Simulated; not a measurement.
# CH2Se: a spread of methods and bases

Aim: run CH2Se under a spread of inputs, and see what each costs and gives.

Method: the settings change from run to run; program: unnamed code, Gaussian basis.

## (1) The geometry

The structure was relaxed beforehand with PBE0-D4 in a triple-zeta def2 set.

SMILES `C=[Se]`, 4 atoms, charge 0, spin multiplicity 1.

Atoms are counted from 1 here; the program's logs count them from 0.

Bond lengths: C1–Se2 1.741 Å, C1–H3 1.087 Å, C1–H4 1.087 Å. Angles: Se2–C1–H3 121.8°, Se2–C1–H4 121.8°, H3–C1–H4 116.4°.

Geometry (Å):

```
C    -0.1156   -0.0425   -0.0730
Se    1.3992    0.2781    0.7223
H    -0.5646   -1.0328   -0.0721
H    -0.6634    0.7368   -0.5973
```

## (2) r2SCANh/cc-pVDZ

Options: coordinates scaled by 0.92, density fitting with cc-pVTZ-jkfit, relativity set to scalar.

Input file in.yaml:

```yaml
crystal:
  periodic: [false, false, false]
  atoms:
    - {symbol: C, position_ang: [-0.106382, -0.039084, -0.067183]}
    - {symbol: Se, position_ang: [1.287247, 0.255874, 0.664511]}
    - {symbol: H, position_ang: [-0.519414, -0.950151, -0.066375]}
    - {symbol: H, position_ang: [-0.610299, 0.677885, -0.549536]}
basis:
  gaussian: {orbitals: cc-pVDZ, fitting: {mean_field: cc-pVTZ-jkfit}}
hamiltonian: {xc: {name: r2SCANh}, pseudopotentials: {relativity: scalar}}
```

On the command line:

```sh
$ dft run in.yaml --threads 4 --pin off --events-out ev --progress --plain --max-ram 10444MiB
```

The log of the run:

```text
Functional definition: r2SCANh
  name "r2SCANh"
  cite "Bursch, Neugebauer, Ehlert & Grimme, J. Chem. Phys. 156, 134105 (2022) doi:10.1063/5.0086040"
  cite "Furness, Kaplan, Ning, Perdew & Sun, J. Phys. Chem. Lett. 11, 8208 (2020) doi:10.1021/acs.jpclett.0c02405"
  cite "Furness, Kaplan, Ning, Perdew & Sun, J. Phys. Chem. Lett. 11, 9248 (2020) doi:10.1021/acs.jpclett.0c03077"
  parent r2scan
  parameter a = 0.1
  parameter k0 = 0.174
  parameter k1 = 0.065
  parameter a1 = 4.9479
  exchange = (1 - a)*r2scan_x(k0 = k0, k1 = k1, a1 = a1) + a*exact_x
  correlation = r2scan_c
346 factors; integrals over basis functions are off by at most 3.4e-2 eV
mean field evaluation 1: about -67006.4211 eV, gradient 4.6e1 eV
mean field evaluation 2: about -66995.7337 eV, gradient 7.1e1 eV
mean field evaluation 4: about -67011.8369 eV, gradient 2.1e0 eV
mean field evaluation 8: about -67011.8477 eV, gradient 1.5e-2 eV
mean field -67011.84773992 eV, -2462.6399821801 hartree, gradient 1.7e-5 eV, S^2 0.000000; 0 other end points of the search recorded, 0 dependent functions left out
reference -67011.84774558 eV, -2462.6399823883 hartree; 21, 21 occupied and 30, 30 virtual orbitals, 346 factors
Total energy: -67011.84774558 eV, -2462.6399823883 hartree
Relativity: scalar
```

Run time: 0.65 s. Hardware: 4 threads of Arm Neoverse V1, shared host.

## (3) PBE-QIDH/x2c-TZVPPall

Set apart from the defaults: charge -1, multiplicity 2, atoms shaken by 0.03 Å, relativity set to none, the search for lower states set to full.

Input file in.yaml:

```yaml
crystal:
  periodic: [false, false, false]
  atoms:
    - {symbol: C, position_ang: [-0.082808, -0.077210, -0.065282]}
    - {symbol: Se, position_ang: [1.390562, 0.298364, 0.720301]}
    - {symbol: H, position_ang: [-0.560596, -1.031679, -0.075503]}
    - {symbol: H, position_ang: [-0.633582, 0.684789, -0.633391]}
basis:
  gaussian: {orbitals: x2c-TZVPPall}
total_charge: -1
magnetization: {spin_polarized: true, initial_magnetization: 1}
hamiltonian: {xc: {name: PBE-QIDH}, pseudopotentials: {relativity: none}}
scf: {lower_state_search: full}
```

Same command.

The log of the run (excerpt; [...] marks lines left out):

```text
Functional definition: PBE-QIDH
  name "PBE-QIDH"
  cite "Brémond, Sancho-García, Pérez-Jiménez & Adamo, J. Chem. Phys. 141, 031101 (2014) doi:10.1063/1.4890314"
  cite "Perdew, Burke & Ernzerhof, Phys. Rev. Lett. 77, 3865 (1996) doi:10.1103/PhysRevLett.77.3865"
[...]
668 factors; integrals over basis functions are off by at most 8.3e-4 eV
[...]
mean field -66027.80215529 eV, -2426.4769739552 hartree, gradient 4.7e-6 eV, S^2 0.765106; 6 other end points of the search recorded, 0 dependent functions left out
10 core orbitals not correlated: weight in the atoms' cores, before any rotation towards them, 1.000 or more for the frozen orbitals, at most 0.000 for the correlated occupied ones
reference -66027.80216332 eV, -2426.4769742501 hartree; 12, 11 occupied and 85, 86 virtual orbitals, 668 factors
second order -13.36628638 eV of doubles, -0.00000000 eV of singles
WARN: the results are in doubt because the basis set is contracted for relativity, which is off
Total energy: -66032.25759211 eV, -2426.6407082382 hartree
In doubt: the basis set is contracted for relativity, which is off
```

It took 4.7 s on 4 threads of Arm Neoverse V1, shared host.

⟨S²⟩ 0.765. The log holds a warning on this run.

## (4) PBE0-DH/aug-cc-pVDZ

This run has charge +1, multiplicity 2, atoms shaken by 0.15 Å, high accuracy.

Input file in.yaml:

```yaml
crystal:
  periodic: [false, false, false]
  atoms:
    - {symbol: C, position_ang: [-0.007067, -0.123034, -0.286648]}
    - {symbol: Se, position_ang: [1.587797, 0.080700, 0.598167]}
    - {symbol: H, position_ang: [-0.629143, -0.726169, -0.254107]}
    - {symbol: H, position_ang: [-0.720470, 0.995022, -0.625060]}
basis:
  gaussian: {orbitals: aug-cc-pVDZ}
total_charge: 1
magnetization: {spin_polarized: true, initial_magnetization: 1}
hamiltonian: {xc: {name: PBE0-DH}}
accuracy: high
```

The command is unchanged.

The log of the run (excerpt; [...] marks lines left out):

```text
Functional definition: PBE0-DH
  name "PBE0-DH"
  cite "Brémond & Adamo, J. Chem. Phys. 135, 024106 (2011) doi:10.1063/1.3604569"
  cite "Perdew, Burke & Ernzerhof, Phys. Rev. Lett. 77, 3865 (1996) doi:10.1103/PhysRevLett.77.3865"
[...]
1451 factors; integrals over basis functions are off by at most 4.6e-9 eV
[...]
mean field -66392.53440757 eV, -2439.8806370021 hartree, gradient 4.8e-8 eV, S^2 0.978406; 4 other end points of the search recorded, 0 dependent functions left out
10 core orbitals not correlated: weight in the atoms' cores, before any rotation towards them, 1.000 or more for the frozen orbitals, at most 0.000 for the correlated occupied ones
reference -66392.53441301 eV, -2439.8806372020 hartree; 11, 10 occupied and 56, 57 virtual orbitals, 1451 factors
second order -8.53838299 eV of doubles, -0.00000000 eV of singles
Total energy: -66393.60171088 eV, -2439.9198596754 hartree
```

Run time: 4.6 s. Hardware: 4 threads of Arm Neoverse V1, shared host; peak memory 0.38 GiB.

⟨S²⟩ 0.978. The spin excess of 0.23 shows a contaminated determinant.

## (5) PBE/def2-mTZVP

Set apart from the defaults: charge -1, multiplicity 2, finite nuclei, the search for lower states set to full.

Input file in.yaml:

```yaml
crystal:
  periodic: [false, false, false]
  atoms:
    - {symbol: C, position_ang: [-0.115632, -0.042483, -0.073025]}
    - {symbol: Se, position_ang: [1.399181, 0.278124, 0.722295]}
    - {symbol: H, position_ang: [-0.564581, -1.032773, -0.072147]}
    - {symbol: H, position_ang: [-0.663369, 0.736832, -0.597321]}
basis:
  gaussian: {orbitals: def2-mTZVP, nuclear_model: gaussian}
total_charge: -1
magnetization: {spin_polarized: true, initial_magnetization: 1}
hamiltonian: {xc: {name: PBE}}
scf: {lower_state_search: full}
output: {forces: true}
```

Launched as before.

The log of the run (excerpt; [...] marks lines left out):

```text
Functional definition: PBE
  name "PBE"
  cite "Perdew, Burke & Ernzerhof, Phys. Rev. Lett. 77, 3865 (1996) doi:10.1103/PhysRevLett.77.3865"
  parent pbe
[...]
642 factors; their error is unknown
[...]
mean field -66407.09625145 eV, -2440.4157748943 hartree, gradient 3.0e-5 eV, S^2 0.752593; 6 other end points of the search recorded, 0 dependent functions left out
[...]
reference -66407.09627859 eV, -2440.4157758917 hartree; 22, 21 occupied and 39, 40 virtual orbitals, 642 factors
Total energy: -66407.09627859 eV, -2440.4157758917 hartree
Atom 0 at    -0.115632    -0.042483    -0.073025 Å, force    -2.723687    -0.576384    -1.430045 eV/Å
Atom 1 at     1.399181     0.278124     0.722295 Å, force     3.252002     0.688261     1.707419 eV/Å
Atom 2 at    -0.564581    -1.032773    -0.072147 Å, force    -0.251794    -0.277361    -0.072973 eV/Å
Atom 3 at    -0.663369     0.736832    -0.597321 Å, force    -0.276521     0.165484    -0.204401 eV/Å
Dipole moment:     0.029941     0.006329     0.015690 e Å
```

Run time: 1.5 s. Hardware: 4 threads of Arm Neoverse V1, shared host.

Largest force 3.737 eV/Å, ⟨S²⟩ 0.753.

## (6) B3LYP5/6-31G*

This run has atoms shaken by 0.08 Å, high accuracy.

Input file in.yaml:

```yaml
crystal:
  periodic: [false, false, false]
  atoms:
    - {symbol: C, position_ang: [-0.125607, 0.005815, 0.034591]}
    - {symbol: Se, position_ang: [1.304324, 0.462761, 0.723740]}
    - {symbol: H, position_ang: [-0.571973, -1.104842, -0.117997]}
    - {symbol: H, position_ang: [-0.655121, 0.782567, -0.640059]}
basis:
  gaussian: {orbitals: "6-31G*"}
hamiltonian: {xc: {name: B3LYP5}}
accuracy: high
```

The command is unchanged.

The log of the run (excerpt; [...] marks lines left out):

```text
Functional definition: B3LYP5
  name "B3LYP5"
  cite "Stephens, Devlin, Chabalowski & Frisch, J. Phys. Chem. 98, 11623 (1994) doi:10.1021/j100096a001"
  cite "Becke, Phys. Rev. A 38, 3098 (1988) doi:10.1103/PhysRevA.38.3098"
  cite "Lee, Yang & Parr, Phys. Rev. B 37, 785 (1988) doi:10.1103/PhysRevB.37.785"
  cite "Vosko, Wilk & Nusair, Can. J. Phys. 58, 1200 (1980) doi:10.1139/p80-159"
[...]
992 factors; integrals over basis functions are off by at most 4.2e-9 eV
[...]
mean field -66406.05874314 eV, -2440.3776471672 hartree, gradient 5.3e-8 eV, S^2 0.000000; 0 other end points of the search recorded, 0 dependent functions left out
reference -66406.05876985 eV, -2440.3776481485 hartree; 21, 21 occupied and 33, 33 virtual orbitals, 992 factors
Total energy: -66406.05876985 eV, -2440.3776481485 hartree
```

Run time: 0.85 s. Hardware: 4 threads of Arm Neoverse V1, shared host.

## (7) PBE-QIDH/def2-TZVP

Options: charge -1, multiplicity 2, high accuracy.

Input file in.yaml:

```yaml
crystal:
  periodic: [false, false, false]
  atoms:
    - {symbol: C, position_ang: [-0.115632, -0.042483, -0.073025]}
    - {symbol: Se, position_ang: [1.399181, 0.278124, 0.722295]}
    - {symbol: H, position_ang: [-0.564581, -1.032773, -0.072147]}
    - {symbol: H, position_ang: [-0.663369, 0.736832, -0.597321]}
basis:
  gaussian: {orbitals: def2-TZVP}
total_charge: -1
magnetization: {spin_polarized: true, initial_magnetization: 1}
hamiltonian: {xc: {name: PBE-QIDH}}
accuracy: high
output: {forces: true}
```

Launched as before.

The log of the run (excerpt; [...] marks lines left out):

```text
Functional definition: PBE-QIDH
  name "PBE-QIDH"
  cite "Brémond, Sancho-García, Pérez-Jiménez & Adamo, J. Chem. Phys. 141, 031101 (2014) doi:10.1063/1.4890314"
  cite "Perdew, Burke & Ernzerhof, Phys. Rev. Lett. 77, 3865 (1996) doi:10.1103/PhysRevLett.77.3865"
[...]
1404 factors; integrals over basis functions are off by at most 4.5e-9 eV
[...]
mean field -66396.59545010 eV, -2440.0298775625 hartree, gradient 9.4e-8 eV, S^2 0.765422; 0 other end points of the search recorded, 0 dependent functions left out
10 core orbitals not correlated: weight in the atoms' cores, before any rotation towards them, 1.000 or more for the frozen orbitals, at most 0.000 for the correlated occupied ones
reference -66396.59545086 eV, -2440.0298775903 hartree; 12, 11 occupied and 69, 70 virtual orbitals, 1404 factors
second order -13.15269744 eV of doubles, -0.00000000 eV of singles
[...]
Total energy: -66400.97968334 eV, -2440.1909951623 hartree
Atom 0 at    -0.115632    -0.042483    -0.073025 Å, force    -2.648955    -0.560579    -1.390866 eV/Å
Atom 1 at     1.399181     0.278124     0.722295 Å, force     2.695547     0.570488     1.415263 eV/Å
Atom 2 at    -0.564581    -1.032773    -0.072147 Å, force    -0.030938     0.132004    -0.052842 eV/Å
Atom 3 at    -0.663369     0.736832    -0.597321 Å, force    -0.015654    -0.141913     0.028445 eV/Å
Dipole moment:    -0.005637    -0.001200    -0.002985 e Å
```

Wall time 8.5 s (4 threads of Arm Neoverse V1, shared host); peak memory 0.4 GiB.

Largest force 3.097 eV/Å, ⟨S²⟩ 0.765.

## (8) BLYP/x2c-TZVPPall

Options: charge +1, multiplicity 2, a grid of angular degree 11, high accuracy.

Edit in.yaml of step 7 so:

```diff
@@ -8,6 +8,6 @@
 basis:
-  gaussian: {orbitals: def2-TZVP}
-total_charge: -1
+  gaussian: {orbitals: x2c-TZVPPall, final_grid: {core_spheres: 5, valence_spheres: 4, degree: 11}}
+total_charge: 1
 magnetization: {spin_polarized: true, initial_magnetization: 1}
-hamiltonian: {xc: {name: PBE-QIDH}}
+hamiltonian: {xc: {name: BLYP}}
 accuracy: high
```

Launched as before.

The log of the run (excerpt; [...] marks lines left out):

```text
Functional definition: BLYP
  name "BLYP"
  cite "Becke, Phys. Rev. A 38, 3098 (1988) doi:10.1103/PhysRevA.38.3098"
  cite "Lee, Yang & Parr, Phys. Rev. B 37, 785 (1988) doi:10.1103/PhysRevB.37.785"
[...]
1646 factors; integrals over basis functions are off by at most 4.0e-9 eV
[...]
mean field -67183.09730190 eV, -2468.9332875059 hartree, gradient 3.4e-8 eV, S^2 0.757640; 0 other end points of the search recorded, 0 dependent functions left out
[...]
reference -67183.09731944 eV, -2468.9332881506 hartree; 21, 20 occupied and 86, 87 virtual orbitals, 1646 factors
Total energy: -67183.09731944 eV, -2468.9332881506 hartree
Relativity: scalar
Atom 0 at    -0.115632    -0.042483    -0.073025 Å, force    -0.290021    -0.061445    -0.152718 eV/Å
Atom 1 at     1.399181     0.278124     0.722295 Å, force     0.394505     0.083514     0.207240 eV/Å
Atom 2 at    -0.564581    -1.032773    -0.072147 Å, force    -0.034863    -0.322378     0.065137 eV/Å
Atom 3 at    -0.663369     0.736832    -0.597321 Å, force    -0.069621     0.300309    -0.119659 eV/Å
Dipole moment:    -0.413794    -0.087584    -0.217275 e Å
```

It took 1.5 s on 4 threads of Arm Neoverse V1, shared host.

Largest force 0.453 eV/Å, ⟨S²⟩ 0.758.

## (9) wB97X/def2-mTZVPP

Set apart from the defaults: density fitting with cc-pVTZ-jkfit, finite nuclei.

Input file in.yaml:

```yaml
crystal:
  periodic: [false, false, false]
  atoms:
    - {symbol: C, position_ang: [-0.115632, -0.042483, -0.073025]}
    - {symbol: Se, position_ang: [1.399181, 0.278124, 0.722295]}
    - {symbol: H, position_ang: [-0.564581, -1.032773, -0.072147]}
    - {symbol: H, position_ang: [-0.663369, 0.736832, -0.597321]}
basis:
  gaussian: {orbitals: def2-mTZVPP, fitting: {mean_field: cc-pVTZ-jkfit}, nuclear_model: gaussian}
hamiltonian: {xc: {name: wB97X}}
```

Same command.

The log of the run (excerpt; [...] marks lines left out):

```text
Functional definition: wB97X
  name "wB97X"
  cite "Chai & Head-Gordon, J. Chem. Phys. 128, 084106 (2008) doi:10.1063/1.2834918"
  cite "Becke, J. Chem. Phys. 107, 8554 (1997) doi:10.1063/1.475007"
[...]
  # The coefficients of nought are those of the uniform gas.
[...]
      + exact_x_lr(omega)
[...]
      + integral(e_c_pw_opposite_spin*poly(b97_u_opposite, 1, cos1, cos2, cos3, cos4))
346 factors; integrals over basis functions are off by at most 1.5e-1 eV
346 factors; integrals over basis functions are off by at most 4.8e-7 eV
[...]
mean field -66418.48603645 eV, -2440.8343417727 hartree, gradient 3.5e-5 eV, S^2 0.000000; 0 other end points of the search recorded, 0 dependent functions left out
reference -66418.48601513 eV, -2440.8343409893 hartree; 21, 21 occupied and 44, 44 virtual orbitals, 346 factors
Total energy: -66418.48601513 eV, -2440.8343409893 hartree
```

Wall time 0.75 s (4 threads of Arm Neoverse V1, shared host).

## (10) B2GP-PLYP/x2c-TZVPPall

This run has unrestricted orbitals, a point charge of -1.00 e beside it, relativity set to scalar.

Edit in.yaml of step 9 so:

```diff
@@ -8,3 +8,5 @@
 basis:
-  gaussian: {orbitals: def2-mTZVPP, fitting: {mean_field: cc-pVTZ-jkfit}, nuclear_model: gaussian}
-hamiltonian: {xc: {name: wB97X}}
+  gaussian: {orbitals: x2c-TZVPPall, point_charges: [{charge: -1.00, position_ang: [5.554, 0.203, 0.122]}]}
+magnetization: {spin_polarized: true, initial_magnetization: 0}
+hamiltonian: {xc: {name: B2GP-PLYP}, pseudopotentials: {relativity: scalar}}
+output: {forces: true}
```

Launched as before.

The log of the run (excerpt; [...] marks lines left out):

```text
Functional definition: B2GP-PLYP
  name "B2GP-PLYP"
  cite "Karton, Tarnopolsky, Lamère, Schatz & Martin, J. Phys. Chem. A 112, 12868 (2008) doi:10.1021/jp801805p"
  cite "Becke, Phys. Rev. A 38, 3098 (1988) doi:10.1103/PhysRevA.38.3098"
  cite "Lee, Yang & Parr, Phys. Rev. B 37, 785 (1988) doi:10.1103/PhysRevB.37.785"
[...]
666 factors; integrals over basis functions are off by at most 9.5e-4 eV
[...]
mean field -67168.76225717 eV, -2468.4064843286 hartree, gradient 3.0e-6 eV, S^2 0.089235; 5 other end points of the search recorded, 0 dependent functions left out
10 core orbitals not correlated: weight in the atoms' cores, before any rotation towards them, 1.000 or more for the frozen orbitals, at most 0.000 for the correlated occupied ones
reference -67168.76234824 eV, -2468.4064876754 hartree; 11, 11 occupied and 86, 86 virtual orbitals, 666 factors
second order -13.69179522 eV of doubles, -0.00000000 eV of singles
[...]
Total energy: -67173.69139452 eV, -2468.5876267852 hartree
Relativity: scalar
Atom 0 at    -0.115632    -0.042483    -0.073025 Å, force     1.673360     0.415658     1.054380 eV/Å
Atom 1 at     1.399181     0.278124     0.722295 Å, force    -1.759357    -0.417495    -1.029239 eV/Å
Atom 2 at    -0.564581    -1.032773    -0.072147 Å, force     0.080691     0.136704    -0.055856 eV/Å
Atom 3 at    -0.663369     0.736832    -0.597321 Å, force     0.095684    -0.139425     0.017224 eV/Å
Dipole moment:     0.005227    -0.037855    -0.109447 e Å
```

Wall time 7 s (4 threads of Arm Neoverse V1, shared host); peak memory 0.3 GiB.

Largest force 2.081 eV/Å, dipole 0.56 D, ⟨S²⟩ 0.089.

## (11) All runs side by side

```
                 level  charge  multiplicity               geometry  functions  energy (eV)    time
       r2SCANh/cc-pVDZ       0             1                 scaled         51   -67011.848  0.65 s
 PBE-QIDH/x2c-TZVPPall      -1             2                 shaken        107   -66032.258   4.7 s
   PBE0-DH/aug-cc-pVDZ       1             2                 shaken         77   -66393.602   4.6 s
        PBE/def2-mTZVP      -1             2                relaxed         61   -66407.096   1.5 s
         B3LYP5/6-31G*       0             1                 shaken         54   -66406.059  0.85 s
    PBE-QIDH/def2-TZVP      -1             2                relaxed         91   -66400.980   8.5 s
     BLYP/x2c-TZVPPall       1             2                relaxed        107   -67183.097   1.5 s
     wB97X/def2-mTZVPP       0             1                relaxed         65   -66418.486  0.75 s
B2GP-PLYP/x2c-TZVPPall       0             1  relaxed, point charge        107   -67173.691     7 s
```

## (12) What came out

| quantity | value |
| --- | --- |
| runs | 9 |
| quickest | r2SCANh/cc-pVDZ, 0.65 s |
| slowest | PBE-QIDH/def2-TZVP, 8.5 s |

In words: The runs differ in state or geometry as well as level, so their energies can't be set against each other. Run time spans a factor of 13, from r2SCANh/cc-pVDZ to PBE-QIDH/def2-TZVP. The jobs differ in tasks and options as well as level.
